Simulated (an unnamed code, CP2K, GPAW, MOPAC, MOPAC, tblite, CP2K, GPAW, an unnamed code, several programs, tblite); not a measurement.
**ScF3: cheap methods against density-functional theory**

Aim: run ScF3 through methods of unlike cost and see what each gets.

Computed with MOPAC, tblite, CP2K, GPAW, the unnamed code (versions at each run) (no spin polarisation, static lattice; gaps from single points on the cell relaxed beforehand with r²SCAN, unless a step's input says otherwise).

**1. Starting point**

The structure is cubic, space group Pm-3m (No. 221). The conventional cell has a = 4.030 Å, b = 4.030 Å, c = 4.030 Å, α = 90.00°, β = 90.00°, γ = 90.00°. Around Sc (site symmetry m-3m) lie 6 F at 2.01 Å. Around F (site symmetry 4/mmm) lie 2 Sc at 2.01 Å.

Coordinates:

```cif
data_structure
_symmetry_space_group_name_H-M 'Pm-3m'
_symmetry_Int_Tables_number 221
_cell_length_a 4.0297
_cell_length_b 4.0297
_cell_length_c 4.0297
_cell_angle_alpha 90.000
_cell_angle_beta 90.000
_cell_angle_gamma 90.000
_cell_volume 65.44
loop_
_atom_site_label
_atom_site_type_symbol
_atom_site_symmetry_multiplicity
_atom_site_Wyckoff_symbol
_atom_site_fract_x
_atom_site_fract_y
_atom_site_fract_z
_atom_site_occupancy
Sc1 Sc 1 a 0.00000 0.00000 0.00000 1
F1 F 3 d 0.00000 0.00000 0.50000 1
```

**2. PM6 (semi-empirical, MOPAC 23.2.5)**

The gap of PM6 and PM7 is a difference of Hartree-Fock-like orbital energies, with no screening; it often comes out too large, and it hangs on the parameters.

Contents of run.mop:

```
PM6 1SCF GRADIENTS AUX(PRECISION=6) THREADS=1
crystal as a cluster of 3x3x3 conventional cells

Sc 5.698720 1 3.290157 1 -9.306950 1
F 7.123400 1 0.822539 1 -5.816844 1
F 7.123400 1 5.757776 1 -5.816844 1
F 2.849360 1 3.290157 1 -5.816844 1
Sc 5.698720 1 -0.000000 1 -6.980212 1
F 7.123400 1 7.402854 1 -10.470319 1
F 7.123400 1 2.467618 1 -3.490106 1
F 2.849360 1 -0.000000 1 -3.490106 1
Sc 5.698720 1 -3.290157 1 -4.653475 1
F 7.123400 1 4.112697 1 -8.143581 1
F 7.123400 1 9.047933 1 -8.143581 1
F 2.849360 1 6.580315 1 -8.143581 1
Sc 2.849360 1 4.935236 1 -6.980212 1
F 4.274040 1 2.467618 1 -3.490106 1
F 4.274040 1 7.402854 1 -3.490106 1
F 8.548080 1 -0.000000 1 -10.470319 1
Sc 2.849360 1 1.645079 1 -4.653475 1
F 4.274040 1 9.047933 1 -8.143581 1
F 4.274040 1 4.112697 1 -1.163369 1
F 0.000000 1 1.645079 1 -1.163369 1
Sc 2.849360 1 -1.645079 1 -2.326737 1
F 4.274040 1 5.757776 1 -5.816844 1
F 4.274040 1 0.822539 1 1.163369 1
F 0.000000 1 8.225394 1 -5.816844 1
Sc 0.000000 1 6.580315 1 -4.653475 1
F 9.972760 1 -0.822539 1 -8.143581 1
F 9.972760 1 4.112697 1 -8.143581 1
F 5.698720 1 1.645079 1 -8.143581 1
Sc 0.000000 1 3.290157 1 -2.326737 1
F 1.424680 1 0.822539 1 1.163369 1
F 9.972760 1 0.822539 1 -5.816844 1
F 5.698720 1 -1.645079 1 -5.816844 1
Sc 0.000000 1 0.000000 1 0.000000 1
F 1.424680 1 7.402854 1 -3.490106 1
F 9.972760 1 7.402854 1 -10.470319 1
F 5.698720 1 4.935236 1 -10.470319 1
Sc 8.548080 1 4.935236 1 -6.980212 1
F 9.972760 1 2.467618 1 -3.490106 1
F 9.972760 1 7.402854 1 -3.490106 1
F 5.698720 1 4.935236 1 -3.490106 1
Sc 8.548080 1 1.645079 1 -4.653475 1
F 9.972760 1 9.047933 1 -8.143581 1
F 9.972760 1 4.112697 1 -1.163369 1
F 5.698720 1 1.645079 1 -1.163369 1
Sc 8.548080 1 8.225394 1 -9.306950 1
F 9.972760 1 5.757776 1 -5.816844 1
F 9.972760 1 0.822539 1 1.163369 1
F 5.698720 1 8.225394 1 -5.816844 1
Sc 5.698720 1 6.580315 1 -4.653475 1
F 7.123400 1 4.112697 1 -1.163369 1
F 7.123400 1 9.047933 1 -1.163369 1
F 2.849360 1 6.580315 1 -1.163369 1
Sc 5.698720 1 3.290157 1 -2.326737 1
F 7.123400 1 10.693012 1 -5.816844 1
F 7.123400 1 5.757776 1 1.163369 1
F 2.849360 1 3.290157 1 1.163369 1
Sc 5.698720 1 9.870472 1 -6.980212 1
F 7.123400 1 7.402854 1 -3.490106 1
F 7.123400 1 12.338090 1 -3.490106 1
F 2.849360 1 9.870472 1 -3.490106 1
Sc 11.397440 1 3.290157 1 -9.306950 1
F 4.274040 1 5.757776 1 1.163369 1
F 12.822120 1 5.757776 1 -5.816844 1
F 8.548080 1 3.290157 1 -5.816844 1
Sc 2.849360 1 4.935236 1 0.000000 1
F 4.274040 1 2.467618 1 3.490106 1
F 12.822120 1 2.467618 1 -3.490106 1
F 8.548080 1 -0.000000 1 -3.490106 1
Sc 2.849360 1 1.645079 1 2.326737 1
F 12.822120 1 4.112697 1 -8.143581 1
F 12.822120 1 -0.822539 1 -1.163369 1
F 8.548080 1 6.580315 1 -8.143581 1
Sc 11.397440 1 6.580315 1 -4.653475 1
F 12.822120 1 4.112697 1 -1.163369 1
F 4.274040 1 4.112697 1 -8.143581 1
F 8.548080 1 6.580315 1 -1.163369 1
Sc 11.397440 1 3.290157 1 -2.326737 1
F 12.822120 1 0.822539 1 1.163369 1
F 4.274040 1 0.822539 1 -5.816844 1
F 8.548080 1 3.290157 1 1.163369 1
Sc 11.397440 1 9.870472 1 -6.980212 1
F 12.822120 1 7.402854 1 -3.490106 1
F 12.822120 1 2.467618 1 3.490106 1
F 8.548080 1 9.870472 1 -3.490106 1
Sc 8.548080 1 8.225394 1 -2.326737 1
F 9.972760 1 5.757776 1 1.163369 1
F 1.424680 1 5.757776 1 -5.816844 1
F 5.698720 1 8.225394 1 1.163369 1
Sc 8.548080 1 4.935236 1 -0.000000 1
F 9.972760 1 12.338090 1 -3.490106 1
F 1.424680 1 2.467618 1 -3.490106 1
F 5.698720 1 4.935236 1 3.490106 1
Sc 8.548080 1 11.515551 1 -4.653475 1
F 9.972760 1 9.047933 1 -1.163369 1
F 1.424680 1 9.047933 1 -8.143581 1
F 14.246800 1 6.580315 1 -8.143581 1
Sc 5.698720 1 9.870472 1 0.000000 1
F 15.671480 1 2.467618 1 -3.490106 1
F 7.123400 1 2.467618 1 -10.470319 1
F 11.397440 1 4.935236 1 -3.490106 1
Sc 5.698720 1 6.580315 1 2.326737 1
F 15.671480 1 9.047933 1 -8.143581 1
F 7.123400 1 -0.822539 1 -8.143581 1
F 11.397440 1 1.645079 1 -1.163369 1
Sc 5.698720 1 3.290157 1 4.653475 1
F 15.671480 1 5.757776 1 -5.816844 1
F 7.123400 1 -4.112697 1 -5.816844 1
F 11.397440 1 8.225394 1 -5.816844 1
Tv 8.548080 1 -4.935236 1 -6.980212 1
Tv 0.000000 1 9.870472 1 -6.980212 1
Tv 8.548080 1 4.935236 1 6.980212 1
```

The run is started by

```sh
$ mopac run.mop
```

Output, shortened:

```text
[...]
           Empirical Formula: Sc27 F81  =   108 atoms
[...]
     SCF FIELD WAS ACHIEVED
[...]
                                                       MOPAC v23.2.5 Linux
          FINAL HEAT OF FORMATION =     -11002.29434 KCAL/MOL =  -46033.59951 KJ/MOL
          H.o.F. per unit cell    =       -407.49238 KCAL, for 27 unit cells, unit cell = Sc1 F3
          GRADIENT NORM           =        309.80762          =       29.81125 PER ATOM
          IONIZATION POTENTIAL    =          3.052512 EV
          HOMO LUMO ENERGIES (EV) =         -3.053  4.487
          NO. OF FILLED LEVELS    =        324
          MOLECULAR WEIGHT        =       2752.6797         POINT GROUP:  C1
          VOLUME OF UNIT CELL     =       1766.837 CUBIC ANGSTROMS
          DENSITY                 =          2.587 GRAMS/CC
                              A   =         12.089 ANGSTROMS
                              B   =         12.089 ANGSTROMS
                              C   =         12.089 ANGSTROMS
[...]
                             CARTESIAN COORDINATES
   1   Sc        5.698720000     3.290157000    -9.306950000
   2    F        7.123400000     0.822539000    -5.816844000
   3    F        7.123400000     5.757776000    -5.816844000
   4    F        2.849360000     3.290157000    -5.816844000
   5   Sc        5.698720000    -0.000000000    -6.980212000
   6    F        7.123400000     7.402854000   -10.470319000
   7    F        7.123400000     2.467618000    -3.490106000
   8    F        2.849360000    -0.000000000    -3.490106000
   9   Sc        5.698720000    -3.290157000    -4.653475000
  10    F        7.123400000     4.112697000    -8.143581000
  11    F        7.123400000     9.047933000    -8.143581000
  12    F        2.849360000     6.580315000    -8.143581000
  13   Sc        2.849360000     4.935236000    -6.980212000
[...]
              NET ATOMIC CHARGES AND DIPOLE CONTRIBUTIONS
  ATOM NO.   TYPE          CHARGE      No. of ELECS.   s-Pop       p-Pop       d-Pop
    1         Sc           1.312708        1.6873     0.28656     0.61564     0.78508
    2          F          -0.437304        7.4373     1.91003     5.52728
    3          F          -0.437239        7.4372     1.91004     5.52720
    4          F          -0.437312        7.4373     1.91003     5.52729
    5         Sc           1.311694        1.6883     0.28709     0.61536     0.78586
    6          F          -0.437247        7.4372     1.91004     5.52721
    7          F          -0.437300        7.4373     1.91003     5.52727
    8          F          -0.437316        7.4373     1.91003     5.52729
    9         Sc           1.311688        1.6883     0.28709     0.61537     0.78586
   10          F          -0.437410        7.4374     1.91001     5.52740
   11          F          -0.437374        7.4374     1.91001     5.52736
   12          F          -0.437318        7.4373     1.91003     5.52729
[...]
 * JOB ENDED NORMALLY *
[...]
```

Gap 7.54 eV. The 108 atoms of the cluster fold only a few k-points onto the zone centre, so gap and energy may not be converged in the cluster's size.

**3. GFN2-xTB (tight binding, tblite 0.8.0)**

Contents of run.py:

```python
import json
from ase import Atoms
from ase.build import make_supercell
from ase.units import Bohr, GPa, Hartree
from tblite.interface import Calculator

atoms = Atoms(['Sc', 'F', 'F', 'F'],
              cell=[[2.84936, 1.645079, 2.326737], [-2.84936, 1.645079, 2.326737], [-0.0, -3.290157, 2.326737]],
              scaled_positions=[[0.0, 0.0, -0.0], [0.5, 0.0, 1.0], [1.0, 0.5, 0.0], [0.0, 1.0, 0.5]],
              pbc=True)
cluster = make_supercell(atoms, [[0, -3, 0], [0, 0, -3], [3, 0, 0]])
calc = Calculator('GFN2-xTB', cluster.numbers, cluster.positions / Bohr, lattice=cluster.cell[:] / Bohr, periodic=cluster.pbc)
calc.set('temperature', 0.02 / Hartree)
calc.set('max-iter', 150)
res = calc.singlepoint()
levels = res.get('orbital-energies') * Hartree
nv = round(res.get('orbital-occupations').sum() / 2)
cells = len(cluster) // len(atoms)
out = {'energy_per_cell': res.get('energy') * Hartree / cells, 'homo': levels[nv - 1], 'lumo': levels[nv],
       'stress': (-res.get('virial') * Hartree / cluster.get_volume() / GPa).tolist(), 'charges': res.get('charges')[:len(atoms)].tolist(), 'electrons': 2 * nv / cells}
json.dump(out, open('results.json', 'w'))
for key, value in out.items():
    print(key, value)
```

The run is started by

```sh
$ python run.py
```

Output:

```text
------------------------------------------------------------
  cycle        total energy    energy error   density error
------------------------------------------------------------
      1     -414.9750691474  -4.1540127E+02   3.0668004E-01
      2     -419.0181594875  -4.0430903E+00   1.5639504E-01
      3     -419.2921751656  -2.7401568E-01   5.1366415E-02
      4     -419.4710781221  -1.7890296E-01   4.9041533E-02
      5     -419.5757908119  -1.0471269E-01   7.8938393E-03
      6     -419.5796389663  -3.8481545E-03   2.9931344E-03
      7     -419.5800950979  -4.5613156E-04   1.9389183E-04
      8     -419.5800965296  -1.4317475E-06   3.5027784E-05
      9     -419.5800965573  -2.7632893E-08   1.1659051E-05
------------------------------------------------------------

energy_per_cell -422.86503613187665
homo -14.869034150201918
lumo -12.093305557439859
stress [[-0.12009740966163329, -1.136014994863303e-07, 8.031505298034589e-08], [-1.136014996306507e-07, -0.12009017148141883, -5.707366526188041e-06], [8.031505275808496e-08, -5.707366526209134e-06, -0.12262490343613458]]
charges [1.1825460590928014, -0.3941812939968483, -0.3941813574973463, -0.3941813340061282]
electrons 24.0
```

Gap 2.78 eV; pressure -0.1 GPa. The 108 atoms of the cluster fold only a few k-points onto the zone centre, so gap and energy may not be converged in the cluster's size.

Further single points at scaled volumes (the reference cell, shape and fractional coordinates held; logs not shown):

```
volume (Å³/atom)  energy (meV/atom, from the lowest)
           14.40                                29.6
           15.38                                 6.2
           16.36                                 0.0
           17.34                                 6.3
           18.32                                21.9
```

A third-order Birch-Murnaghan fit gives V₀ = 16.30 Å³ an atom and B₀ = 34 GPa, with shape and fractional coordinates held.

**4. PBE/DZVP (small basis, CP2K 2026.2)**

A small atomic basis brings errors of its own in gap and pressure, and the grid adds noise to the pressure.

Contents of run.inp:

```
&GLOBAL
 PROJECT run
 RUN_TYPE ENERGY_FORCE
 PRINT_LEVEL LOW
&END GLOBAL
&FORCE_EVAL
 METHOD QS
 STRESS_TENSOR ANALYTICAL
 &DFT
  BASIS_SET_FILE_NAME BASIS_MOLOPT
  POTENTIAL_FILE_NAME GTH_POTENTIALS
  &QS
   EXTRAPOLATION USE_GUESS
  &END QS
  &MGRID
   CUTOFF 700
   REL_CUTOFF 50
  &END MGRID
  &XC
   &XC_FUNCTIONAL PBE
   &END XC_FUNCTIONAL
  &END XC
  &KPOINTS
   SCHEME MONKHORST-PACK 5 5 5
   SYMMETRY F
   FULL_GRID F
  &END KPOINTS
  &SCF
   ADDED_MOS 10
   EPS_SCF 1e-6
   MAX_SCF 80
   &DIAGONALIZATION
   &END DIAGONALIZATION
   &MIXING
    METHOD BROYDEN_MIXING
    ALPHA 0.3
   &END MIXING
   &SMEAR
    METHOD FERMI_DIRAC
    ELECTRONIC_TEMPERATURE [K] 232
   &END SMEAR
   &PRINT
    &ITERATION_INFO
    &END ITERATION_INFO
   &END PRINT
  &END SCF
  &PRINT
   &BAND_STRUCTURE
    FILE_NAME bands.bs
    ADDED_MOS 6
    &KPOINT_SET
     UNITS B_VECTOR
     SPECIAL_POINT 0.00000000 0.00000000 0.00000000
     NPOINTS 0
    &END KPOINT_SET
    &KPOINT_SET
     UNITS B_VECTOR
     SPECIAL_POINT -0.00003508 0.00000000 -0.50000000
     NPOINTS 0
    &END KPOINT_SET
    &KPOINT_SET
     UNITS B_VECTOR
     SPECIAL_POINT -0.00007016 -0.50000000 -0.50003508
     NPOINTS 0
    &END KPOINT_SET
    &KPOINT_SET
     UNITS B_VECTOR
     SPECIAL_POINT 0.49992984 -0.50000000 -0.50003508
     NPOINTS 0
    &END KPOINT_SET
    &KPOINT_SET
     UNITS B_VECTOR
     SPECIAL_POINT 0.25000000 0.00000000 0.00000000
     NPOINTS 0
    &END KPOINT_SET
    &KPOINT_SET
     UNITS B_VECTOR
     SPECIAL_POINT 0.00000000 0.25000000 0.00000000
     NPOINTS 0
    &END KPOINT_SET
    &KPOINT_SET
     UNITS B_VECTOR
     SPECIAL_POINT 0.00000000 0.00000000 0.25000000
     NPOINTS 0
    &END KPOINT_SET
    &KPOINT_SET
     UNITS B_VECTOR
     SPECIAL_POINT 0.25000000 0.25000000 0.00000000
     NPOINTS 0
    &END KPOINT_SET
    &KPOINT_SET
     UNITS B_VECTOR
     SPECIAL_POINT 0.25000000 0.00000000 0.25000000
     NPOINTS 0
    &END KPOINT_SET
    &KPOINT_SET
     UNITS B_VECTOR
     SPECIAL_POINT 0.00000000 0.25000000 0.25000000
     NPOINTS 0
    &END KPOINT_SET
    &KPOINT_SET
     UNITS B_VECTOR
     SPECIAL_POINT 0.25000000 0.25000000 0.25000000
     NPOINTS 0
    &END KPOINT_SET
   &END BAND_STRUCTURE
  &END PRINT
 &END DFT
 &SUBSYS
  &CELL
   A 4.02974483 0.00000000 0.00000000
   B 0.00028272 4.02974482 0.00000000
   C 0.00028272 0.00028270 4.02974481
  &END CELL
  &COORD
   SCALED
   Sc 0.00000000 0.00000000 -0.00000000
   F 0.50000000 0.00000000 1.00000000
   F 1.00000000 0.50000000 0.00000000
   F 0.00000000 1.00000000 0.50000000
  &END COORD
  &KIND Sc
   BASIS_SET DZVP-MOLOPT-SR-GTH
   POTENTIAL GTH-PBE
  &END KIND
  &KIND F
   BASIS_SET DZVP-MOLOPT-SR-GTH
   POTENTIAL GTH-PBE
  &END KIND
 &END SUBSYS
 &PRINT
  &STRESS_TENSOR
  &END STRESS_TENSOR
  &FORCES
  &END FORCES
 &END PRINT
&END FORCE_EVAL
```

The run is started by

```sh
$ cp2k.psmp -i run.inp
```

Output, shortened:

```text
[...]
 CP2K| version string:                                       CP2K version 2026.2
[...]
                             - Atoms:                                          4
[...]
                             - Spherical basis functions:                     65
[...]
 Number of electrons:                                                         32
[...]
     1 NoMix/Diag. 0.30E+00     1.93827681      -119.5934960085 -1.20E+02
[...]
    13 Broy./Diag. 0.30E+00     0.00000074      -119.7414694496 -1.34E-05
  *** SCF run converged in    13 steps ***
[...]
  Overlap energy of the core charge distribution:               0.00000000000000
  Self energy of the core charge distribution:               -281.59566129602166
  Core Hamiltonian energy:                                     76.16989986827181
  Hartree energy:                                             105.95839802814528
  Exchange-correlation energy:                                -20.27410604999153
  Electronic entropic energy:                                  -0.00000000000000
  Fermi energy:                                                 0.10964746173429
  Total energy:                                              -119.74146944959610
  Total energy (extrapolated to T->0):                       -119.74146944959610
[...]
 ENERGY| Total FORCE_EVAL ( QS ) energy [hartree]           -119.741485837464836
 FORCES| Atomic forces [hartree/bohr]
 FORCES|   Atom     x               y               z               |f|
 FORCES|      1 -4.76000563E-15 -7.79173227E-15 -1.13638480E-14   1.45775782E-14
 FORCES|      2  4.10656835E-16  7.55799096E-15 -3.05740558E-14   3.14970595E-14
 FORCES|      3  4.60116723E-16  1.79817680E-14 -3.52296350E-14   3.95560724E-14
 FORCES|      4  1.32639327E-15  1.12841671E-14 -6.64802012E-15   1.31638869E-14
 FORCES| Sum    -2.56283880E-15  2.90321937E-14 -8.38155589E-14
 FORCES| Total atomic force                                       8.87382912E-14
[...]
```

Gap 6.15 eV; pressure 2.5 GPa.

Further single points at scaled volumes (the reference cell, shape and fractional coordinates held; logs not shown):

```
volume (Å³/atom)  energy (meV/atom, from the lowest)
           14.40                               121.1
           15.38                                33.8
           16.36                                 0.0
           17.34                                 1.6
           18.32                                30.4
```

A third-order Birch-Murnaghan fit gives V₀ = 16.76 Å³ an atom and B₀ = 88 GPa, with shape and fractional coordinates held.

**5. PBE/single-zeta (small basis, GPAW 26.7.0)**

Contents of run.py:

```python
import json
from ase import Atoms
from gpaw import GPAW, PW, FermiDirac

atoms = Atoms(['Sc', 'F', 'F', 'F'],
              cell=[[2.84936, 1.645079, 2.326737], [-2.84936, 1.645079, 2.326737], [-0.0, -3.290157, 2.326737]],
              scaled_positions=[[0.0, 0.0, -0.0], [0.5, 0.0, 1.0], [1.0, 0.5, 0.0], [0.0, 1.0, 0.5]],
              pbc=True)
calc = GPAW(mode='lcao', basis='sz(dzp)', h=0.2, xc='PBE', kpts={'size': (4, 4, 4), 'gamma': True},
            occupations=FermiDirac(0.02), maxiter=100, legacy_gpaw=True, txt='gpaw.txt')
atoms.calc = calc
res = {'energy': atoms.get_potential_energy(force_consistent=True)}
res['electrons'] = calc.get_number_of_electrons()
res['k'] = calc.get_ibz_k_points().tolist()
res['levels'] = [calc.get_eigenvalues(kpt=i).tolist() for i in range(len(res['k']))]
points = [[0.0, 0.0, 0.0], [-3.5e-05, 0.0, -0.5], [-7e-05, -0.5, -0.500035], [0.49993, -0.5, -0.500035]]
bands = calc.fixed_density(kpts=points, symmetry='off', txt='bands.txt')
res['points'] = [bands.get_eigenvalues(kpt=i).tolist() for i in range(len(points))]
json.dump(res, open('results.json', 'w'))
print('free energy (eV):', round(res['energy'], 5))
```

The run is started by

```sh
$ python run.py
```

Output, shortened:

```text
[...]
    cutoffs:
[...]
  Total Charge: 0.000000
[...]
Number of atoms: 4
[...]
Number of bands in calculation: 24
Number of valence electrons: 32
[...]
iter:   1   -23.978328        c
[...]
iter:   8   -22.891060c       c -4.10c
Converged after 8 iterations.
Dipole moment: (-0.000000, -0.000001, -8.952136) |e|*Ang
Energy contributions relative to reference atoms: (reference = -28931.125476)
Kinetic:        +24.526085
Potential:      -25.914389
External:        +0.000000
XC:             -23.085195
Entropy (-ST):   -0.000000
Local:           +1.582440
SIC:             +0.000000
--------------------------
Free energy:    -22.891060
Extrapolated:   -22.891060
[...]
 Kpt  Band  Eigenvalues  Occupancy
  0    14     -2.25389    2.00000
  0    15     -2.25389    2.00000
  0    16      3.70354    0.00000
  0    17      3.70356    0.00000
  1    14     -2.26577    2.00000
  1    15     -2.26542    2.00000
  1    16      3.72568    0.00000
  1    17      4.22113    0.00000
Fermi level: 0.46623
Gap: 5.469 eV
Transition (v -> c):
  (s=0, k=23, n=15, [0.50, 0.50, 0.50]) -> (s=0, k=0, n=16, [0.00, 0.00, 0.00])
Direct/indirect transitions are different
Direct gap: 5.957 eV
Transition at: (s=0, k=0, n=15, [0.00, 0.00, 0.00])
free energy (eV): -22.89106
```

Run time: 18 s. Hardware: 1 thread of Arm Neoverse V1, shared host; peak memory 0.16 GiB.

Gap 5.47 eV.

(Continued in part 2 of 2.)
